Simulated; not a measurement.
# KLuS2: further runs on the relaxed cell, part 2 of 3

This session takes KLuS2 and sets out to relax it again with other functionals.

DFT PBE, scalar-relativistic, plane waves, PAW. The steps go on from the part before. Steps at another level of theory say so in their titles or inputs.

## Step 3: Relaxing with LDA

The input, input.yaml:

```yaml
crystal:
  lattice:
    - [1.9865579261, 1.1469397534, 7.3496772893]
    - [-1.9865579261, 1.1469397534, 7.3496772893]
    - [0.0, -2.2938795067, 7.3496772893]
  atoms:
    - { symbol: K, position: [0.0, 0.0, 0.0] }
    - { symbol: Lu, position: [0.5, 0.5, 0.5] }
    - { symbol: S, position: [0.2328922231, 0.2328922231, 0.2328922231] }
    - { symbol: S, position: [0.7671077769, 0.7671077769, 0.7671077769] }
basis:
  ecutwfc: 420
kpoints:
  mp_grid: { grid: [9, 9, 9] }
hamiltonian:
  xc: lda
scf:
  occupations: { method: gaussian, width: 0.02 }
output:
  forces: true
  stress: true
  eigenvalues: true
relax:
  adjacent_minimum: "off"
  f_tol: 0.005
  max_steps: 50
  cell: { stress_tol: 0.05 }
```

On the command line:

```
$ dft run input.yaml --threads 2 --pin off --max-ram 5120MiB --backend cpu --events-out ev --progress --plain --runs-dir out
```

Log:

```text
Warning: RAYON_NUM_THREADS=2 ignored (pool sized by the plan → 2); use --threads N
basis.fft_grid_basis auto: the FFT boxes are laid along the combinations [[1, 0, -1], [0, 1, -1], [0, 0, 1]] of the cell's own vectors, 3.973, 3.973 and 7.699 Å long. The dense box has 27×27×54 points. Along the cell's own vectors, as sized, it would have 54×54×54, 4.00 times as many. Of the 12 symmetry operations that the crystal satisfies within crystal.symmetry.tolerance (time reversal apart; of a slab, those that keep its plane) the dense box along the cell's own vectors carries 12, and the one as laid loses 8 of those. basis.fft_grid_basis: typed keeps the cell's own vectors: state it where this run's energies or levels are differenced outside the engine with another run's, or held beside a run that keeps those vectors.
Engine: dft, x86_64-unknown-linux-gnu
Pseudopotentials: kind: paw
Pseudopotential: K, paw, valence charge 9, recommended cutoff 420 eV (normal), K.paw
Pseudopotential: Lu, paw, valence charge 25, recommended cutoff 420 eV (normal), Lu.paw
Pseudopotential: S, paw, valence charge 6, recommended cutoff 420 eV (normal), S.paw
Functional definition: SPW92
  exchange = slater_x
  correlation = pw_c
Crystal: 4 atoms, lattice volume = 100.476 Å³
Basis set: ecut = 420 eV, 1987 PW (Γ), FFT grids on a1−a3, a2−a3, a3
Bands: 28, of which v1, the nominal top of the filled ones, is band 23 counted from 1 (22 counted from 0)
Symmetry: 12 space group operations
Space group: R-3m (ITA 166), of the structure as read, at distance tolerance 4.6e-5 Å
k-points: 85 of 729
Non-local potential: K, projectors of the file, l = 0: 3, l = 1: 2, l = 2: 2
Non-local potential: Lu, projectors of the file, l = 0: 3, l = 1: 2, l = 2: 2, l = 3: 3
Non-local potential: S, projectors of the file, l = 0: 2, l = 1: 2, l = 2: 2
PAW form: soft (Blöchl's): semilocal exchange-correlation on the pseudo side does not see the compensation charge
PAW frozen core: K, regenerated for the run's functional, and the local potential with it (the file was generated under x = pbe(κ = 0.804, μ = 0.2195149727645171), c = pbe(β = 0.06672455060314922))
PAW frozen core: Lu, regenerated for the run's functional, and the local potential with it (the file was generated under x = pbe(κ = 0.804, μ = 0.2195149727645171), c = pbe(β = 0.06672455060314922))
PAW frozen core: S, regenerated for the run's functional, and the local potential with it (the file was generated under x = pbe(κ = 0.804, μ = 0.2195149727645171), c = pbe(β = 0.06672455060314922))
PAW one-centre angular grid: K, 110 points (default); XC on 64 Gauss nodes
PAW one-centre angular grid: Lu, 590 points (default); XC on 64 Gauss nodes
PAW one-centre angular grid: S, 110 points (default); XC on 64 Gauss nodes
Initial density: superposition of atomic densities (neutral atoms: chi_scale 0, normalization atom), corrected by the library's trained network
Initial wavefunctions: pseudopotential atomic-orbital guess
Functional: x = slater, c = lda
SCF iter   1: F=—  HF=-17735.915707 eV  |F-HF|=—  |Δ(HF+E_count)|=         —  Δρ=6.40e-3  dr2=5.39e-2  ethr=1.77e-3  ⟨swp⟩=7.8  Hψ=12887  notcnv=0
preconditioner: auto → Resta (q_TF=auto, 2.395 Å⁻¹)  ε∞=6.0  [insulator: Δε(μ)=2.038 eV  Ē_g=9.963 eV  σ=0.020 eV  W_gap=1.00  n_scr=28 (ndim 8)  ℏωp=22.2 eV  f_vac=0.066  D(μ)=0.00/eV (n_scr^D=0)  ε∞_Penn≈6.0]
SCF iter   2: F=—  HF=-17735.901906 eV  |F-HF|=—  |Δ(HF+E_count)|=   1.38e-2  Δρ=3.34e-3  dr2=1.07e-2  ethr=1.17e-4  ⟨swp⟩=3.9  Hψ=5747  notcnv=0  defer=85
SCF iter   3: F=—  HF=-17735.900993 eV  |F-HF|=—  |Δ(HF+E_count)|=   9.12e-4  Δρ=1.54e-3  dr2=1.91e-3  ethr=2.32e-5  ⟨swp⟩=3.0  Hψ=4841  notcnv=0  defer=85
SCF iter   4: F=—  HF=-17735.898574 eV  |F-HF|=—  |Δ(HF+E_count)|=   2.42e-3  Δρ=7.01e-4  dr2=5.02e-4  ethr=4.15e-6  ⟨swp⟩=3.2  Hψ=5918  notcnv=0  defer=85
SCF iter   5: F=—  HF=-17735.898529 eV  |F-HF|=—  |Δ(HF+E_count)|=   4.49e-5  Δρ=1.18e-4  dr2=2.34e-5  ethr=1.09e-6  ⟨swp⟩=2.6  Hψ=4893  notcnv=0  defer=85
SCF iter   6: F=—  HF=-17735.898532 eV  |F-HF|=—  |Δ(HF+E_count)|=   3.68e-6  Δρ=5.45e-5  dr2=5.70e-6  ethr=5.08e-8  ⟨swp⟩=2.0  Hψ=3636  notcnv=0  defer=85
SCF iter   7: F=—  HF=-17735.898534 eV  |F-HF|=—  |Δ(HF+E_count)|=   1.39e-6  Δρ=9.94e-6  dr2=2.03e-7  ethr=1.24e-8  ⟨swp⟩=2.0  Hψ=3998  notcnv=0  defer=85
SCF iter   8: F=-17735.898534 eV  HF=-17735.898534 eV  |F-HF|=1.94e-8  |Δ(HF+E_count)|=   6.56e-8  Δρ=2.88e-6  dr2=1.43e-8  ethr=2.17e-10  ⟨swp⟩=12.6  Hψ=16667  notcnv=0
SCF 1 converged in 8 iterations: F = -17735.898534 eV  dr2 = 1.43e-8
relax step   1: F+E_penalty+E_count = -17735.89853387 eV  Δ(F+E_penalty+E_count) = +0.000e0 eV  max|allowed force component| = 2.503e-1 eV/Å  Δτ_max = 0.0000 Å  P = -4.537 GPa  Ω = 100.476 Å³  (8 SCF iters, dr2 threshold 1.00e-7 eV, accepted)
Crystal: 4 atoms, lattice volume = 90.208 Å³
Basis set: ecut = 420 eV, 1745 PW (Γ), FFT grids on a1−a3, a2−a3, a3
Initial density: handed on by an earlier stage of this run
Initial wavefunctions: those handed on with the density
iter 1 solved again at ethr=9.27e-5 eV; its pass at ethr=3.10e-3 eV (dr2=4.27e-2 eV) is discarded
SCF iter   1: F=—  HF=-17735.979139 eV  |F-HF|=—  |Δ(HF+E_count)|=         —  Δρ=4.27e-3  dr2=4.30e-2  ethr=9.27e-5  ⟨swp⟩=2.0  Hψ=18213  notcnv=0
preconditioner: auto → Resta (q_TF=auto, 2.439 Å⁻¹)  ε∞=4.8  [insulator: Δε(μ)=1.901 eV  Ē_g=13.022 eV  σ=0.020 eV  W_gap=1.00  n_scr=28 (ndim 8)  ℏωp=25.3 eV  f_vac=0.042  D(μ)=0.00/eV (n_scr^D=0)  ε∞_Penn≈4.8]
SCF iter   2: F=—  HF=-17735.968213 eV  |F-HF|=—  |Δ(HF+E_count)|=   1.09e-2  Δρ=2.30e-3  dr2=9.91e-3  ethr=9.27e-5  ⟨swp⟩=3.5  Hψ=3607  notcnv=0
SCF iter   3: F=—  HF=-17735.965224 eV  |F-HF|=—  |Δ(HF+E_count)|=   2.99e-3  Δρ=5.32e-4  dr2=3.12e-4  ethr=2.15e-5  ⟨swp⟩=3.7  Hψ=5157  notcnv=0
SCF iter   4: F=—  HF=-17735.965308 eV  |F-HF|=—  |Δ(HF+E_count)|=   8.45e-5  Δρ=4.00e-4  dr2=9.45e-5  ethr=6.79e-7  ⟨swp⟩=2.1  Hψ=4455  notcnv=0  defer=1
SCF iter   5: F=—  HF=-17735.965252 eV  |F-HF|=—  |Δ(HF+E_count)|=   5.58e-5  Δρ=1.53e-4  dr2=2.77e-5  ethr=2.06e-7  ⟨swp⟩=3.0  Hψ=5316  notcnv=0  defer=1
SCF iter   6: F=—  HF=-17735.965224 eV  |F-HF|=—  |Δ(HF+E_count)|=   2.86e-5  Δρ=5.80e-5  dr2=3.49e-6  ethr=6.03e-8  ⟨swp⟩=2.0  Hψ=4909  notcnv=0  defer=1
SCF iter   7: F=-17735.965222 eV  HF=-17735.965222 eV  |F-HF|=5.71e-8  |Δ(HF+E_count)|=   1.51e-6  Δρ=1.71e-5  dr2=3.04e-7  ethr=8.70e-10  ⟨swp⟩=8.3  Hψ=17482  notcnv=0
SCF 2 converged in 7 iterations: F = -17735.965222 eV  dr2 = 3.04e-7
relax step   2: F+E_penalty+E_count = -17735.96522204 eV  Δ(F+E_penalty+E_count) = -6.669e-2 eV  max|allowed force component| = 7.465e-1 eV/Å  Δτ_max = 0.0368 Å  P = +2.700 GPa  Ω = 90.208 Å³  energy of the carried Pulay correction = +1.250e-3 eV  (7 SCF iters, dr2 threshold 4.00e-7 eV, accepted)
Crystal: 4 atoms, lattice volume = 90.753 Å³
Basis set: ecut = 420 eV, 1775 PW (Γ), FFT grids on a1−a3, a2−a3, a3
iter 1 solved again at ethr=2.33e-5 eV; its pass at ethr=3.10e-3 eV (dr2=1.07e-2 eV) is discarded
SCF iter   1: F=—  HF=-17736.016088 eV  |F-HF|=—  |Δ(HF+E_count)|=         —  Δρ=2.36e-3  dr2=1.09e-2  ethr=2.33e-5  ⟨swp⟩=2.1  Hψ=15503  notcnv=0
preconditioner: auto → Resta (q_TF=auto, 2.436 Å⁻¹)  ε∞=4.8  [insulator: Δε(μ)=1.853 eV  Ē_g=13.005 eV  σ=0.020 eV  W_gap=1.00  n_scr=28 (ndim 8)  ℏωp=25.3 eV  f_vac=0.040  D(μ)=0.00/eV (n_scr^D=0)  ε∞_Penn≈4.8]
SCF iter   2: F=—  HF=-17736.013917 eV  |F-HF|=—  |Δ(HF+E_count)|=   2.17e-3  Δρ=1.33e-3  dr2=2.86e-3  ethr=2.33e-5  ⟨swp⟩=2.8  Hψ=3218  notcnv=0
SCF iter   3: F=—  HF=-17736.013356 eV  |F-HF|=—  |Δ(HF+E_count)|=   5.61e-4  Δρ=3.88e-4  dr2=1.17e-4  ethr=6.21e-6  ⟨swp⟩=3.4  Hψ=4758  notcnv=0
SCF iter   4: F=—  HF=-17736.013320 eV  |F-HF|=—  |Δ(HF+E_count)|=   3.65e-5  Δρ=2.16e-4  dr2=3.16e-5  ethr=2.54e-7  ⟨swp⟩=3.0  Hψ=5586  notcnv=0
SCF iter   5: F=—  HF=-17736.013286 eV  |F-HF|=—  |Δ(HF+E_count)|=   3.33e-5  Δρ=7.24e-5  dr2=5.61e-6  ethr=6.86e-8  ⟨swp⟩=2.2  Hψ=4405  notcnv=0
SCF iter   6: F=—  HF=-17736.013284 eV  |F-HF|=—  |Δ(HF+E_count)|=   2.47e-6  Δρ=2.05e-5  dr2=3.83e-7  ethr=8.70e-10  ⟨swp⟩=7.4  Hψ=17400  notcnv=0
SCF iter   7: F=-17736.013284 eV  HF=-17736.013284 eV  |F-HF|=2.98e-9  |Δ(HF+E_count)|=   9.75e-8  Δρ=3.48e-6  dr2=1.29e-8  ethr=8.33e-10  ⟨swp⟩=6.3  Hψ=11435  notcnv=0
SCF 3 converged in 7 iterations: F = -17736.013284 eV  dr2 = 1.29e-8
relax step   3: F+E_penalty+E_count = -17736.01328368 eV  Δ(F+E_penalty+E_count) = -4.806e-2 eV  max|allowed force component| = 2.858e-1 eV/Å  Δτ_max = 0.1001 Å  P = +0.135 GPa  Ω = 90.753 Å³  energy of the carried Pulay correction = +1.180e-3 eV  (7 SCF iters, dr2 threshold 4.00e-7 eV, accepted)
Crystal: 4 atoms, lattice volume = 92.197 Å³
Basis set: ecut = 420 eV, 1817 PW (Γ), FFT grids on a1−a3, a2−a3, a3
iter 1 solved again at ethr=1.52e-6 eV; its pass at ethr=3.10e-3 eV (dr2=6.99e-4 eV) is discarded
SCF iter   1: F=—  HF=-17736.023943 eV  |F-HF|=—  |Δ(HF+E_count)|=         —  Δρ=9.99e-4  dr2=6.68e-4  ethr=1.52e-6  ⟨swp⟩=3.1  Hψ=17962  notcnv=0
preconditioner: auto → Resta (q_TF=auto, 2.430 Å⁻¹)  ε∞=6.3  [insulator: Δε(μ)=1.948 eV  Ē_g=10.082 eV  σ=0.020 eV  W_gap=1.00  n_scr=28 (ndim 8)  ℏωp=23.2 eV  f_vac=0.045  D(μ)=0.00/eV (n_scr^D=0)  ε∞_Penn≈6.3]
SCF iter   2: F=—  HF=-17736.023840 eV  |F-HF|=—  |Δ(HF+E_count)|=   1.03e-4  Δρ=5.78e-4  dr2=2.36e-4  ethr=1.45e-6  ⟨swp⟩=1.0  Hψ=2404  notcnv=0
SCF iter   3: F=—  HF=-17736.023825 eV  |F-HF|=—  |Δ(HF+E_count)|=   1.57e-5  Δρ=1.19e-4  dr2=1.46e-5  ethr=5.13e-7  ⟨swp⟩=2.0  Hψ=3711  notcnv=0
SCF iter   4: F=—  HF=-17736.023809 eV  |F-HF|=—  |Δ(HF+E_count)|=   1.57e-5  Δρ=9.33e-5  dr2=9.90e-6  ethr=3.17e-8  ⟨swp⟩=3.0  Hψ=4963  notcnv=0
SCF iter   5: F=—  HF=-17736.023807 eV  |F-HF|=—  |Δ(HF+E_count)|=   1.98e-6  Δρ=2.73e-5  dr2=8.92e-7  ethr=2.15e-8  ⟨swp⟩=2.0  Hψ=4121  notcnv=0
SCF iter   6: F=-17736.023807 eV  HF=-17736.023807 eV  |F-HF|=4.58e-8  |Δ(HF+E_count)|=   2.13e-7  Δρ=9.34e-6  dr2=1.14e-7  ethr=8.70e-10  ⟨swp⟩=8.1  Hψ=14633  notcnv=0
SCF 4 converged in 6 iterations: F = -17736.023807 eV  dr2 = 1.14e-7
relax step   4: F+E_penalty+E_count = -17736.02380663 eV  Δ(F+E_penalty+E_count) = -1.052e-2 eV  max|allowed force component| = 6.288e-3 eV/Å  Δτ_max = 0.0381 Å  P = -0.198 GPa  Ω = 92.197 Å³  energy of the carried Pulay correction = +9.971e-4 eV  (6 SCF iters, dr2 threshold 4.00e-7 eV, accepted)
Crystal: 4 atoms, lattice volume = 91.866 Å³
Basis set: ecut = 420 eV, 1811 PW (Γ), FFT grids on a1−a3, a2−a3, a3
iter 1 solved again at ethr=2.03e-7 eV; its pass at ethr=3.10e-3 eV (dr2=9.36e-5 eV) is discarded
SCF iter   1: F=—  HF=-17736.024288 eV  |F-HF|=—  |Δ(HF+E_count)|=         —  Δρ=1.92e-4  dr2=6.97e-5  ethr=2.03e-7  ⟨swp⟩=3.0  Hψ=16369  notcnv=0
preconditioner: auto → Resta (q_TF=auto, 2.431 Å⁻¹)  ε∞=6.3  [insulator: Δε(μ)=1.927 eV  Ē_g=10.094 eV  σ=0.020 eV  W_gap=1.00  n_scr=28 (ndim 8)  ℏωp=23.2 eV  f_vac=0.044  D(μ)=0.00/eV (n_scr^D=0)  ε∞_Penn≈6.3]
SCF iter   2: F=—  HF=-17736.024275 eV  |F-HF|=—  |Δ(HF+E_count)|=   1.37e-5  Δρ=1.02e-4  dr2=1.66e-5  ethr=1.52e-7  ⟨swp⟩=2.0  Hψ=2719  notcnv=0
SCF iter   3: F=—  HF=-17736.024271 eV  |F-HF|=—  |Δ(HF+E_count)|=   3.46e-6  Δρ=2.24e-5  dr2=6.33e-7  ethr=3.60e-8  ⟨swp⟩=2.0  Hψ=3469  notcnv=0
SCF iter   4: F=-17736.024271 eV  HF=-17736.024271 eV  |F-HF|=1.12e-7  |Δ(HF+E_count)|=   4.27e-8  Δρ=8.87e-6  dr2=7.57e-8  ethr=4.55e-10  ⟨swp⟩=9.1  Hψ=15905  notcnv=0
SCF 5 converged in 4 iterations: F = -17736.024271 eV  dr2 = 7.57e-8
relax step   5: F+E_penalty+E_count = -17736.02427124 eV  Δ(F+E_penalty+E_count) = -4.646e-4 eV  max|allowed force component| = 7.553e-4 eV/Å  Δτ_max = 0.0023 Å  P = -0.004 GPa  Ω = 91.866 Å³  energy of the carried Pulay correction = +1.039e-3 eV  (4 SCF iters, dr2 threshold 2.09e-7 eV, accepted)
Initial wavefunctions: pseudopotential atomic-orbital guess (no wavefunctions were taken with the density)
iter 1 solved again at ethr=2.39e-8 eV; its pass at ethr=3.10e-3 eV (dr2=1.10e-5 eV) is discarded
SCF iter   1: F=—  HF=-17736.023400 eV  |F-HF|=—  |Δ(HF+E_count)|=         —  Δρ=7.03e-5  dr2=7.56e-7  ethr=2.39e-8  ⟨swp⟩=5.5  Hψ=24455  notcnv=0
preconditioner: auto → Resta (q_TF=auto, 2.431 Å⁻¹)  ε∞=6.3  [insulator: Δε(μ)=1.928 eV  Ē_g=10.094 eV  σ=0.020 eV  W_gap=1.00  n_scr=28 (ndim 8)  ℏωp=23.2 eV  f_vac=0.044  D(μ)=0.00/eV (n_scr^D=0)  ε∞_Penn≈6.3]
SCF iter   2: F=—  HF=-17736.023400 eV  |F-HF|=—  |Δ(HF+E_count)|=   4.43e-7  Δρ=4.43e-5  dr2=6.41e-7  ethr=1.64e-9  ⟨swp⟩=3.0  Hψ=4975  notcnv=0
SCF iter   3: F=—  HF=-17736.023400 eV  |F-HF|=—  |Δ(HF+E_count)|=   1.19e-7  Δρ=2.30e-5  dr2=8.18e-8  ethr=1.39e-9  ⟨swp⟩=2.8  Hψ=4824  notcnv=0
SCF iter   4: F=—  HF=-17736.023400 eV  |F-HF|=—  |Δ(HF+E_count)|=   1.53e-8  Δρ=1.03e-5  dr2=1.81e-8  ethr=1.78e-10  ⟨swp⟩=2.0  Hψ=3746  notcnv=0
SCF iter   5: F=—  HF=-17736.023400 eV  |F-HF|=—  |Δ(HF+E_count)|=   4.94e-9  Δρ=2.91e-6  dr2=1.60e-9  ethr=3.94e-11  ⟨swp⟩=2.0  Hψ=4061  notcnv=0
SCF iter   6: F=—  HF=-17736.023400 eV  |F-HF|=—  |Δ(HF+E_count)|=  4.04e-10  Δρ=4.90e-7  dr2=8.44e-11  ethr=3.47e-12  ⟨swp⟩=2.3  Hψ=4258  notcnv=0
SCF iter   7: F=-17736.023400 eV  HF=-17736.023400 eV  |F-HF|=0.00e0  |Δ(HF+E_count)|=  1.82e-11  Δρ=6.87e-8  dr2=7.76e-12  ethr=1.00e-12  ⟨swp⟩=6.4  Hψ=12581  notcnv=0
SCF 6 converged in 7 iterations: F = -17736.023400 eV  dr2 = 7.76e-12
relax step   6: F+E_penalty+E_count = -17736.02339987 eV  Δ(F+E_penalty+E_count) = +8.714e-4 eV  max|allowed force component| = 1.033e-3 eV/Å  Δτ_max = 0.0000 Å  P = -0.009 GPa  Ω = 91.866 Å³  stress off target by 1.59e-2 GPa  SCF on the basis re-selected at this cell (its energy is not comparable with the rows above)  (7 SCF iters)
basis re-selected at this cell: Δ(F+E_penalty+E_count) = +8.714e-4 eV, ΔP = -0.005 GPa vs the last step (what re-selecting the basis moved, of the pressure what is left beyond the Pulay correction that the steps carried, after the strain that the cell walked since its last selection, with what the two solves' SCF thresholds leave and, on support functions, any second-order correction that the steps lacked; it is no measure of the basis error at this ecutwfc). The dense FFT grid was sized anew with the basis: this SCF ran on 27×27×50 points, the steps before it on 27×27×54, so part of this shift can come from that change (see relax.cell in the input reference). This SCF's stress stands 1.59e-2 GPa from its target on what of the cell is left free (relax.cell.stress_tol is 5.00e-2 GPa) and its largest allowed force component is 1.03e-3 eV/Å (relax.f_tol is 5.00e-3 eV/Å): within both
SCF converged after 7 iterations
Free energy (F): -17736.023400 eV
Harris-Foulkes:  -17736.023400 eV  (|F-HF|=0.00e0)
Internal energy: -17736.023400 eV  (E = F + TS)
E sigma→0 (E₀):  -17736.023400 eV
Fermi energy:    8.622107 eV
--- Per-component energies (eV) ---
  E_band       = -162.423202
  E_kinetic    = 892.696805
  E_local      = -9393.351964  (includes V_loc(G=0)·N_el)
  E_nonlocal   = 661.485203
  E_hartree    = 3987.291300
  E_xc         = -545.423313
  E_vxc        = -601.499411  (∫ρ·V_xc dr)
  E_paw        = -9016.621886  (= ΣΔE_a)
  E_vpaw       = 303.663688  (= ΣTr[D̂ρ^β])
  E_aug_tail   = 0.000022  (compensation charges beyond the density's cutoff)
  E_ewald      = -4324.982097
  E_core_change = 2.882530  (= ΣΔE_core)
  E_smearing   = -0.000000  (= −TS)
  E_closure    = -0.000000  (closes the sum)
  Σ components = -17736.023400   (vs F -17736.023400, Δ=0.00e0)
--- Forces (eV/Å), atoms counted from 1 ---
  atom   1  K      0.00000000     0.00000000     0.00000000
  atom   2  Lu     0.00000000     0.00000000    -0.00000000
  atom   3  S      0.00000000     0.00000000     0.00103280
  atom   4  S      0.00000000    -0.00000000    -0.00103280
  max |Σ_I F_I| component: 2.31e-18 eV/Å
--- Stress (GPa, compression-positive) ---
       -0.015898       0.000000      -0.000000
        0.000000      -0.015898       0.000000
       -0.000000       0.000000       0.005647
  P = ⅓ Tr σ = -0.0087 GPa (-0.087 kbar)
--- Band table (eV; the first three rows and the last of 85) ---
  k-point 0: bands = ["-47.2088", "-21.0478", "-17.9918", "-17.8725", "-17.8725", "-5.1326", "-4.6410", "-4.6410", "-4.3924", "-2.8606", "3.9190", "3.9190", "3.9286", "3.9541", "3.9737", "3.9972", "3.9972", "4.0277", "5.7259", "5.7259", "7.2991", "7.6585", "7.6585", "11.0260", "11.1425", "11.1425", "11.4022", "13.1449"]
  k-point 1: bands = ["-47.2083", "-21.0431", "-17.9873", "-17.8936", "-17.8770", "-5.1026", "-4.7585", "-4.6518", "-4.2078", "-2.9142", "3.9098", "3.9240", "3.9340", "3.9556", "3.9750", "3.9964", "4.0186", "4.1602", "5.5518", "5.7787", "6.9940", "7.3192", "7.4613", "10.9587", "11.2781", "11.4593", "11.9765", "12.8295"]
  k-point 2: bands = ["-47.2069", "-21.0311", "-17.9763", "-17.9460", "-17.8884", "-5.0172", "-4.9294", "-4.6792", "-3.8690", "-3.0351", "3.8955", "3.9360", "3.9434", "3.9584", "3.9791", "3.9951", "3.9996", "4.5208", "5.2346", "5.8930", "5.9099", "7.0780", "7.1866", "10.5908", "11.8603", "12.1258", "12.6304", "13.2561"]
  k-point 84: bands = ["-47.2083", "-21.0432", "-17.9869", "-17.8936", "-17.8770", "-5.2774", "-4.7197", "-4.6519", "-3.6975", "-3.3268", "3.9020", "3.9117", "3.9229", "3.9742", "3.9840", "3.9963", "4.0187", "4.5996", "5.3612", "5.8250", "6.7253", "7.0137", "7.3620", "10.8672", "11.5045", "11.6801", "12.5946", "12.8891"]
--- Relaxed structure (5 steps of the walk, 5 accepted, 1 SCFs on fresh bases) ---
  F+E_penalty+E_count = -17736.02339987 eV   max|allowed force component| = 1.033e-3 eV/Å   (the final SCF, on the basis selected at the relaxed cell)
  cell:  # Å, volume = 91.8664 Å³
    - [1.93084495055099, 1.1147738519801746, 7.11329887595858]
    - [-1.93084495055099, 1.1147738519801746, 7.11329887595858]
    - [4.853914271119513e-33, -2.229547703911957, 7.113298875966163]
  atoms:
    - { symbol: K, position: [-3.884613716320774e-19, -3.8846137163207496e-19, -3.884613716418306e-19] }
    - { symbol: Lu, position: [0.4999999999999999, 0.4999999999999999, 0.49999999999999994] }
    - { symbol: S, position: [0.23413734633161096, 0.23413734633161096, 0.23413734633161104] }
    - { symbol: S, position: [0.7658626536683889, 0.7658626536683889, 0.765862653668389] }
```

It took 2 min on 2 threads of an x86-64 CPU, shared host; peak memory 0.53 GiB.

The steps of the relaxation:

| step | energy from step 1 (eV/cell) | largest force component (eV/Å) | pressure (GPa) | volume (Å³) |
| --- | --- | --- | --- | --- |
| 1 | 0.0000 | 0.2503 | -4.54 | 100.48 |
| 2 | -0.0667 | 0.7465 | 2.70 | 90.21 |
| 3 | -0.1148 | 0.2858 | 0.14 | 90.75 |
| 4 | -0.1253 | 0.0063 | -0.20 | 92.20 |
| 5 | -0.1257 | 0.0008 | 0.00 | 91.87 |
| 6 | -0.1249 | 0.0010 | -0.01 | 91.87 |

Step 1 is the start. Step 6 repeats the geometry before it on a plane-wave basis chosen anew for that cell, so its energy need not be comparable with the rows above.

Lengths and angles in the start's conventional setting:

|  | before | after | change |
| --- | --- | --- | --- |
| a (Å) | 3.973 | 3.862 | -2.8 % |
| b (Å) | 3.973 | 3.862 | -2.8 % |
| c (Å) | 22.049 | 21.340 | -3.2 % |
| volume (Å³/atom) | 25.12 | 22.97 | -8.6 % |
| shortest distance (Å) | 2.719 | 2.654 | -2.4 % |
| space group (0.01 Å) | R-3m | R-3m | same |

Forces and stress were held to the start's 12 operations: a distortion of lower symmetry was not tested.

[end of part 2 of 3]
